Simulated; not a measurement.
**C3H3F2GaO2: trial inputs and their diagnosis**

3 inputs were typed for C3H3F2GaO2. Each is run as it stands; the log then has to tell whether the result can be used.

Program: an electronic-structure code, Gaussian basis. Level of theory: the settings change from run to run. These are calculated values, not measurements.

## Step 1: The relaxed structure

The structure was relaxed beforehand with PBE0-D4 in a triple-zeta def2 set.

SMILES `[F][Ga-]1([F])[O]C=CC=[O+]1`, 11 atoms, charge 0, spin multiplicity 1.

Atoms are counted from 1 here; the program's logs count them from 0.

Bond lengths: F1–Ga2 1.743 Å, Ga2–F3 1.743 Å, Ga2–O4 1.897 Å, Ga2–O8 1.897 Å, O4–C5 1.268 Å, C5–C6 1.389 Å, C5–H9 1.094 Å, C6–C7 1.389 Å, C6–H10 1.081 Å, C7–O8 1.268 Å, C7–H11 1.094 Å. Angles: F1–Ga2–F3 119.3°, F1–Ga2–O4 109.5°, F1–Ga2–O8 109.6°, F3–Ga2–O4 109.6°, F3–Ga2–O8 109.6°, O4–Ga2–O8 96.9°, Ga2–O4–C5 122.6°, O4–C5–C6 127.1°, O4–C5–H9 114.8°, C6–C5–H9 118.1°, C5–C6–C7 123.6°, C5–C6–H10 118.2°, C7–C6–H10 118.2°, C6–C7–O8 127.1°, C6–C7–H11 118.1°, O8–C7–H11 114.8°, Ga2–O8–C7 122.6°.

## Step 2: Input 1

File in.yaml:

```yaml
crystal:
  periodic: [false, false, false]
  atoms:
    - {symbol: F, position_ang: [-0.787123, -2.075626, 2.084339]}
    - {symbol: Ga, position_ang: [0.431559, -1.075286, 1.340965]}
    - {symbol: F, position_ang: [2.069043, -1.144581, 1.934171]}
    - {symbol: O, position_ang: [-0.158987, 0.727368, 1.310034]}
    - {symbol: C, position_ang: [-0.422934, 1.342339, 0.232685]}
    - {symbol: C, position_ang: [-0.332422, 0.843492, -1.060411]}
    - {symbol: C, position_ang: [0.077638, -0.449636, -1.358416]}
    - {symbol: O, position_ang: [0.421721, -1.351678, -0.535938]}
    - {symbol: H, position_ang: [-0.755667, 2.376504, 0.363472]}
    - {symbol: H, position_ang: [-0.594576, 1.497771, -1.879777]}
    - {symbol: H, position_ang: [0.117147, -0.747666, -2.410524]}
basis:
  gaussian: {orbitals: "6-311G**", point_charges: [{charge: 0.50, position_ang: [7.003, 0.224, 0.980]}]}
hamiltonian: {xc: {name: rPW86-PBE}, dispersion: d3bj}
```

On the command line:

```console
$ dft run in.yaml --threads 4 --pin off --events-out ev --progress --plain --max-ram 11315MiB
```

Standard output:

```text
Error: <dir> can't be read: No such file or directory (os error 2)
```

Run time: 0.05 s. Hardware: 4 threads of Intel Xeon 6975P-C, shared host.

**Diagnosis.** The run ended at the input check. The line that matters: «<dir> can't be read: No such file or directory (os error 2)» The program finds no basis under the name given. What to do: choose a basis that the program's library holds for every element.

## Step 3: Input 2

File in.yaml:

```yaml
crystal:
  periodic: [false, false, false]
  atoms:
    - {symbol: F, position_ang: [-0.826098, -2.040230, 2.015288]}
    - {symbol: Ga, position_ang: [0.388985, -1.107685, 1.369103]}
    - {symbol: F, position_ang: [2.127458, -1.117019, 1.993684]}
    - {symbol: O, position_ang: [-0.132194, 0.730888, 1.288045]}
    - {symbol: C, position_ang: [-0.456364, 1.318652, 0.252320]}
    - {symbol: C, position_ang: [-0.366630, 0.806867, -1.109325]}
    - {symbol: C, position_ang: [0.092332, -0.490512, -1.333285]}
    - {symbol: O, position_ang: [0.446979, -1.353531, -0.493428]}
    - {symbol: H, position_ang: [-0.712729, 2.379955, 0.389905]}
    - {symbol: H, position_ang: [-0.597401, 1.547315, -1.870853]}
    - {symbol: H, position_ang: [0.150996, -0.787919, -2.365013]}
basis:
  gaussian: {orbitals: aug-pcseg-2}
hamiltonian: {xc: {name: HF}}
correlation: {method: mp2, frozen_orbitals: {F: 9}}
accuracy: high
```

The command is unchanged.

Standard output:

```text
Functional definition: HF
  name "HF"
  cite "Fock, Z. Phys. 61, 126 (1930) doi:10.1007/BF01340294"
  parent pbe
  exchange = exact_x
  correlation = 0
Error: "frozen_orbitals" has no count for Ga
```

Wall time 0.05 s (4 threads of Intel Xeon 6975P-C, shared host).

What is wrong: The program refused the input. Frozen orbitals are typed for one element alone, and the program wants a count for each. Fix: leave frozen_orbitals out, or give every element a count that its core really has.

## Step 4: Input 3

File in.yaml:

```yaml
crystal:
  periodic: [false, false, false]
  atoms:
    - {symbol: F, position_ang: [-0.678763, -2.080516, 2.141519]}
    - {symbol: Ga, position_ang: [0.501658, -0.822558, 1.292551]}
    - {symbol: F, position_ang: [1.980980, -1.076527, 2.077398]}
    - {symbol: O, position_ang: [-0.235839, 0.502231, 1.325706]}
    - {symbol: C, position_ang: [-0.378046, 1.415892, 0.317092]}
    - {symbol: C, position_ang: [-0.381038, 0.755522, -1.013402]}
    - {symbol: C, position_ang: [0.019945, -0.519668, -1.427308]}
    - {symbol: O, position_ang: [0.642805, -1.342616, -0.529717]}
    - {symbol: H, position_ang: [-0.617690, 2.349601, 0.410054]}
    - {symbol: H, position_ang: [-0.522091, 1.537208, -2.023491]}
    - {symbol: H, position_ang: [0.091985, -0.797006, -2.379730]}
basis:
  gaussian: {orbitals: "6-31G*"}
magnetization: {spin_polarized: true, initial_magnetization: 0}
hamiltonian: {xc: {name: B3LYP5}}
relax: {f_tol: 0.001, max_steps: 2}
output: {forces: true}
```

Launched as before.

Standard output:

```text
Functional definition: B3LYP5
  name "B3LYP5"
  cite "Stephens, Devlin, Chabalowski & Frisch, J. Phys. Chem. 98, 11623 (1994) doi:10.1021/j100096a001"
  cite "Becke, Phys. Rev. A 38, 3098 (1988) doi:10.1103/PhysRevA.38.3098"
  cite "Lee, Yang & Parr, Phys. Rev. B 37, 785 (1988) doi:10.1103/PhysRevB.37.785"
  cite "Vosko, Wilk & Nusair, Can. J. Phys. 58, 1200 (1980) doi:10.1139/p80-159"
  parameter a0 = 0.2
  parameter ax = 0.72
  parameter ac = 0.81
  exchange = (1 - a0 - ax)*slater_x + ax*b88_x + a0*exact_x
  correlation = (1 - ac)*vwn5_c + ac*lyp_c
1492 factors; integrals over basis functions are off by at most 5.7e-4 eV
mean field evaluation 1: about -65038.3730 eV, gradient 5.6e1 eV
mean field evaluation 2: about -64968.4095 eV, gradient 1.3e2 eV
mean field evaluation 4: about -65048.6224 eV, gradient 5.8e0 eV
mean field evaluation 8: about -65048.8400 eV, gradient 4.4e-1 eV
mean field evaluation 16: about -65048.8736 eV, gradient 4.5e-4 eV
mean field -65048.87358112 eV, -2390.5020123959 hartree, gradient 2.1e-5 eV, S^2 0.000000; 1 other end points of the search recorded, 0 dependent functions left out
the calculation of the forces begins
reference -65048.87386255 eV, -2390.5020227385 hartree; 43, 43 occupied and 103, 103 virtual orbitals, 1492 factors
relax step   1: F+E_penalty+E_count = -65048.87358112 eV  Δ(F+E_penalty+E_count) = +0.000e0 eV  max|allowed force component| = 1.688e1 eV/Å  Δτ_max = 0.0000 Å  (49 SCF iters, accepted)
these checks for a lower state are left out or cut short: starts, cluster_reference, orbital_swaps, neighbouring_geometries, increment
1492 factors; integrals over basis functions are off by at most 4.1e-4 eV
mean field evaluation 32: about -65052.3143 eV, gradient 1.1e-1 eV
mean field -65052.31433445 eV, -2390.6284577485 hartree, gradient 2.6e-5 eV, S^2 0.000000; 0 other end points of the search recorded, 0 dependent functions left out
the calculation of the forces begins
reference -65052.31461493 eV, -2390.6284680562 hartree; 43, 43 occupied and 103, 103 virtual orbitals, 1492 factors
relax step   2: F+E_penalty+E_count = -65052.31433445 eV  Δ(F+E_penalty+E_count) = -3.441e0 eV  max|allowed force component| = 7.767e0 eV/Å  Δτ_max = 0.1961 Å  (41 SCF iters, accepted)
Error: geometry relaxation did not converge after 2 steps: max|allowed force component| = 7.77e0 eV/Å (threshold 1.0e-3). Raise `relax.max_steps` over both its present limit and 2, loosen `relax.f_tol`, or start from a geometry closer to equilibrium. Where this run's directory can be resumed (`checkpoint.write`), a resume goes on for up to `relax.max_steps` more
```

It took 8 s on 4 threads of Intel Xeon 6975P-C, shared host; peak memory 0.72 GiB.

Diagnosis: It stopped unconverged. The relaxation is allowed too few steps for its threshold. The start was also shaken off the relaxed geometry, so there is far to go. Fix: raise relax.max_steps.

## Step 5: How the tries ended

```tsv
input	level	ended	cause	time
1	rPW86-PBE/6-311G**	refused	the program finds no basis under the name given	0.05 s
2	MP2/aug-pcseg-2	refused	frozen orbitals are typed for one element alone, and the program wants a count for each	0.05 s
3	B3LYP5/6-31G*	not converged	the relaxation is allowed too few steps for its threshold	8 s
```

2 refused, 1 not converged. A refusal costs next to no computing time.
